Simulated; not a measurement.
# ScAl2: convergence and cost, part 2 of 2

Aim, for ScAl2: sweep the mixing preconditioner, then see how the SCF method moves the results.

DFT r2SCAN, scalar-relativistic, plane waves, PAW.

### 8 SCF method set to broyden

File input.yaml:

```yaml
crystal:
  lattice:
    - [0.0, 3.7776526849, 3.7776526849]
    - [3.7776526849, 0.0, 3.7776526849]
    - [3.7776526849, 3.7776526849, 0.0]
  atoms:
    - { symbol: Sc, position: [0.5, 0.5, 0.5] }
    - { symbol: Sc, position: [0.75, 0.75, 0.75] }
    - { symbol: Al, position: [0.125, 0.125, 0.125] }
    - { symbol: Al, position: [0.625, 0.125, 0.125] }
    - { symbol: Al, position: [0.125, 0.625, 0.125] }
    - { symbol: Al, position: [0.125, 0.125, 0.625] }
basis:
  ecutwfc: 500
kpoints:
  mp_grid: { grid: [8, 8, 8] }
hamiltonian:
  xc: r2scan
scf:
  occupations: { method: gaussian, width: 0.1 }
  mixing: { algorithm: broyden }
  max_iter: 120
  lower_state_search: "off"
  initial_density: { chi_scale: 0, normalization: atom }
output:
  forces: true
  stress: true
  eigenvalues: true
```

Command:

```bash
$ dft run input.yaml --threads 1 --pin off --max-ram 2560MiB --backend cpu --events-out ev --progress --plain --runs-dir out
```

The log of the run (excerpt; [...] marks lines left out):

```text
Warning: RAYON_NUM_THREADS=1 ignored (pool sized by the plan → 1); use --threads N
[...]
Pseudopotentials: kind: paw
Pseudopotential: Sc, paw, valence charge 11, recommended cutoff 500 eV (meta_gga), Sc.paw
Pseudopotential: Al, paw, valence charge 3, recommended cutoff 500 eV (meta_gga), Al.paw
Functional definition: r2SCAN
[...]
Crystal: 6 atoms, lattice volume = 107.819 Å³
Basis set: ecut = 500 eV, 2733 PW (Γ), exchange–correlation on 160×160×160 points (64 copies of the dense FFT grid, shifted against one another)
Bands: 23, of which v1, the nominal top of the filled ones, is band 17 counted from 1 (16 counted from 0)
Symmetry: 48 space group operations
Space group: Fd-3m (ITA 227), of the structure as read, at distance tolerance 4.8e-5 Å
k-points: 29 of 512
[...]
Stability not checked: this state was not tested for a lower state beside it, because the mixer in use, unlike msr1, does not test its closes by its own steps (another_mixer; see scf.mixing.algorithm and scf.lower_state_search)
Free energy (F): -6446.050376 eV
[...]
E sigma→0 (E₀):  -6446.038499 eV
Entropy (-TS):   -0.023753 eV (-3.959 meV/atom)
Fermi energy:    9.077047 eV
[...]
--- Forces (eV/Å), atoms counted from 1 ---
  atom   1  Sc    -0.00000000    -0.00000000     0.00000000
  atom   2  Sc    -0.00000000     0.00000000    -0.00000000
  atom   3  Al    -0.00000000     0.00000000     0.00000000
  atom   4  Al    -0.00000000     0.00000000    -0.00000000
  atom   5  Al    -0.00000000     0.00000000     0.00000000
  atom   6  Al    -0.00000000     0.00000000    -0.00000000
[...]
--- Stress (GPa, compression-positive) ---
        0.025888      -0.000000      -0.000000
        0.000000       0.025888      -0.000000
        0.000000      -0.000000       0.025888
  P = ⅓ Tr σ = 0.0259 GPa (0.259 kbar)
--- Band table (eV; the first three rows and the last of 29) ---
[... band rows left out ...]
[...]
```

Run time: 21 s. Hardware: 1 thread of Intel Xeon at 2.50GHz (Skylake/Cascade Lake), shared host; peak memory 0.68 GiB.

Read-out: -1074.3397 eV/atom at zero smearing, pressure 0.03 GPa and no gap on the mesh.

### 9 SCF method: msr1

input.yaml, as its differences from that of step 8:

```diff
@@ -20,3 +20,3 @@
   occupations: { method: gaussian, width: 0.1 }
-  mixing: { algorithm: broyden }
+  mixing: { algorithm: msr1 }
   max_iter: 120
```

Command:

```bash
$ dft run input.yaml --threads 1 --pin off --max-ram 2560MiB --backend cpu --events-out ev --progress --plain --runs-dir out
```

The log of the run (excerpt; [...] marks lines left out):

```text
Warning: RAYON_NUM_THREADS=1 ignored (pool sized by the plan → 1); use --threads N
[...]
[... 4 set-up lines as earlier in the session ...]
[...]
Crystal: 6 atoms, lattice volume = 107.819 Å³
Basis set: ecut = 500 eV, 2733 PW (Γ), exchange–correlation on 160×160×160 points (64 copies of the dense FFT grid, shifted against one another)
Bands: 23, of which v1, the nominal top of the filled ones, is band 17 counted from 1 (16 counted from 0)
[... 2 set-up lines as earlier in the session ...]
k-points: 29 of 512
[...]
SCF iter   1: F=-6445.222023 eV  HF=-6446.120101 eV  |F-HF|=8.98e-1  |Δ(HF+E_count)|=         —  Δρ=3.28e-2  dr2=1.74e0  dr2_τ=4.01e-2  ethr=3.10e-3  ⟨swp⟩=6.2  Hψ=3533  notcnv=0
[...]
SCF iter   7: F=-6446.050376 eV  HF=-6446.050376 eV  |F-HF|=1.97e-8  |Δ(HF+E_count)|=   3.19e-7  Δρ=5.55e-6  dr2=3.33e-8  dr2_τ=5.68e-10  ethr=2.94e-10  ⟨swp⟩=9.9  Hψ=3169  notcnv=0
[...]
SCF converged after 7 iterations
Free energy (F): -6446.050376 eV
[...]
E sigma→0 (E₀):  -6446.038499 eV
Entropy (-TS):   -0.023754 eV (-3.959 meV/atom)
Fermi energy:    9.077014 eV
[...]
--- Forces (eV/Å), atoms counted from 1 ---
  atom   1  Sc    -0.00000000     0.00000000     0.00000000
  atom   2  Sc     0.00000000     0.00000000    -0.00000000
  atom   3  Al    -0.00000000     0.00000000     0.00000000
  atom   4  Al    -0.00000000     0.00000000    -0.00000000
  atom   5  Al    -0.00000000     0.00000000     0.00000000
  atom   6  Al    -0.00000000     0.00000000    -0.00000000
[...]
--- Stress (GPa, compression-positive) ---
        0.025771      -0.000000      -0.000000
       -0.000000       0.025771      -0.000000
       -0.000000      -0.000000       0.025771
  P = ⅓ Tr σ = 0.0258 GPa (0.258 kbar)
--- Band table (eV; the first three rows and the last of 29) ---
[... band rows left out ...]
[...]
```

It took 18 s on 1 thread of Intel Xeon at 2.50GHz (Skylake/Cascade Lake), shared host; peak memory 0.68 GiB.

Result: -1074.3397 eV/atom at zero smearing, pressure 0.03 GPa and no gap on the mesh.

### 10 SCF method: direct-min

input.yaml, as its differences from that of step 9:

```diff
@@ -20,6 +20,3 @@
   occupations: { method: gaussian, width: 0.1 }
-  mixing: { algorithm: msr1 }
-  max_iter: 120
-  lower_state_search: "off"
-  initial_density: { chi_scale: 0, normalization: atom }
+  algorithm: direct_min
 output:
```

Command:

```bash
$ dft run input.yaml --threads 1 --pin off --max-ram 2560MiB --backend cpu --events-out ev --progress --plain --runs-dir out
```

The log of the run (excerpt; [...] marks lines left out):

```text
Warning: RAYON_NUM_THREADS=1 ignored (pool sized by the plan → 1); use --threads N
[...]
[... 4 set-up lines as earlier in the session ...]
[...]
Crystal: 6 atoms, lattice volume = 107.819 Å³
Basis set: ecut = 500 eV, 2733 PW (Γ), exchange–correlation on 160×160×160 points (64 copies of the dense FFT grid, shifted against one another)
Bands: 23, of which v1, the nominal top of the filled ones, is band 17 counted from 1 (16 counted from 0)
[... 2 set-up lines as earlier in the session ...]
k-points: 29 of 512
[...]
SCF converged after 6 iterations
Stability not checked: this state was not tested for a lower state beside it, because a direct minimisation reached the state, and no test of it is asked (direct_minimisation; see scf.lower_state_search)
Free energy (F): -6446.050376 eV
[...]
E sigma→0 (E₀):  -6446.038499 eV
Entropy (-TS):   -0.023754 eV (-3.959 meV/atom)
Fermi energy:    9.077013 eV
[...]
--- Forces (eV/Å), atoms counted from 1 ---
  atom   1  Sc     0.00000000    -0.00000000    -0.00000000
  atom   2  Sc     0.00000000    -0.00000000    -0.00000000
  atom   3  Al     0.00000000     0.00000000     0.00000000
  atom   4  Al    -0.00000000     0.00000000    -0.00000000
  atom   5  Al     0.00000000     0.00000000    -0.00000000
  atom   6  Al    -0.00000000    -0.00000000    -0.00000000
[...]
--- Stress (GPa, compression-positive) ---
        0.025721       0.000000      -0.000000
        0.000000       0.025721      -0.000000
        0.000000      -0.000000       0.025721
  P = ⅓ Tr σ = 0.0257 GPa (0.257 kbar)
--- Band table (eV; the first three rows and the last of 29) ---
[... band rows left out ...]
[...]
```

Run time: 47 s. Hardware: 1 thread of Intel Xeon at 2.50GHz (Skylake/Cascade Lake), shared host; peak memory 0.7 GiB.

Read-out: -1074.3397 eV/atom at zero smearing, pressure 0.03 GPa and no gap on the mesh.

### 11 SCF method set to davidson

input.yaml, as its differences from that of step 10:

```diff
@@ -20,3 +20,3 @@
   occupations: { method: gaussian, width: 0.1 }
-  algorithm: direct_min
+  eigensolver: { kind: davidson }
 output:
```

Command:

```bash
$ dft run input.yaml --threads 1 --pin off --max-ram 2560MiB --backend cpu --events-out ev --progress --plain --runs-dir out
```

The log of the run (excerpt; [...] marks lines left out):

```text
Warning: RAYON_NUM_THREADS=1 ignored (pool sized by the plan → 1); use --threads N
[...]
[... 4 set-up lines as earlier in the session ...]
[...]
Crystal: 6 atoms, lattice volume = 107.819 Å³
Basis set: ecut = 500 eV, 2733 PW (Γ), exchange–correlation on 160×160×160 points (64 copies of the dense FFT grid, shifted against one another)
Bands: 23, of which v1, the nominal top of the filled ones, is band 17 counted from 1 (16 counted from 0)
[... 2 set-up lines as earlier in the session ...]
k-points: 29 of 512
[...]
SCF iter   1: F=—  HF=-6445.997615 eV  |F-HF|=—  |Δ(HF+E_count)|=         —  Δρ=9.37e-3  dr2=1.45e-1  dr2_τ=3.09e-2  ethr=1.77e-3  ⟨swp⟩=9.6  Hψ=3682  notcnv=0
[...]
SCF iter   7: F=-6446.050376 eV  HF=-6446.050376 eV  |F-HF|=1.33e-8  |Δ(HF+E_count)|=   3.12e-7  Δρ=6.43e-6  dr2=4.52e-8  dr2_τ=1.81e-9  ethr=4.72e-9  ⟨swp⟩=5.0  Hψ=1811  notcnv=0
[...]
SCF converged after 7 iterations
Free energy (F): -6446.050376 eV
[...]
E sigma→0 (E₀):  -6446.038500 eV
Entropy (-TS):   -0.023752 eV (-3.959 meV/atom)
Fermi energy:    9.077051 eV
[...]
--- Forces (eV/Å), atoms counted from 1 ---
  atom   1  Sc    -0.00000000    -0.00000000     0.00000000
  atom   2  Sc    -0.00000000    -0.00000000    -0.00000000
  atom   3  Al    -0.00000000     0.00000000     0.00000000
  atom   4  Al    -0.00000000    -0.00000000    -0.00000000
  atom   5  Al     0.00000000    -0.00000000     0.00000000
  atom   6  Al    -0.00000000    -0.00000000    -0.00000000
[...]
--- Stress (GPa, compression-positive) ---
        0.025909       0.000000      -0.000000
        0.000000       0.025909       0.000000
        0.000000      -0.000000       0.025909
  P = ⅓ Tr σ = 0.0259 GPa (0.259 kbar)
--- Band table (eV; the first three rows and the last of 29) ---
[... band rows left out ...]
[...]
```

Wall time 26 s (1 thread of Intel Xeon at 2.50GHz (Skylake/Cascade Lake), shared host); peak memory 0.69 GiB.

Read-out: -1074.3397 eV/atom at zero smearing, pressure 0.03 GPa and no gap on the mesh.

### 12 Summary: the SCF method

Broyden and MSR1 are mixers and start from plain atomic densities here; direct minimisation and the Davidson eigensolver start from the program's default start, so the two pairs are not like for like.

```csv
SCF method,converged,SCF cycles,energy above the lowest (meV/atom),CPU time
broyden,yes,9,0.00,21 s
msr1,yes,7,0.00,18 s
direct-min,yes,6,0.00,47 s
davidson,yes,7,0.00,26 s
```

Times: CPU seconds on a shared machine, a rough guide.

Residual dr2 (eV) at cycles 1, 3, 5 and 9:

```csv
SCF method,1,3,5,9
broyden,1.7e+00,7.8e-02,1.6e-04,2.3e-08
msr1,1.7e+00,4.7e-02,1.4e-05,done
direct-min,1.4e-01,1.3e-03,2.3e-07,done
davidson,1.4e-01,1.6e-03,3.8e-05,done
```

### 13 Summary of results

This closing draws on all 2 parts.

| quantity | value |
| --- | --- |
| fewest cycles, mixing preconditioner | 7 with ldos, local-kerker and resta |
| fewest cycles, SCF method | 6 with direct-min |

Cycles by mixing preconditioner: 7 for ldos, local-kerker and resta, up to 8 for kerker-dos. A difference of one cycle can be an accident of the threshold. The converged energies agree, as they must where the state is the same. For the SCF method, the fewest cycles, 6, come with direct-min; the most, 9, with broyden. Cycles differ in cost: the least time, 18 s, goes to msr1, and the two pairs had different starts. All converged runs end on the same energy: here the setting changes the path, not the answer.
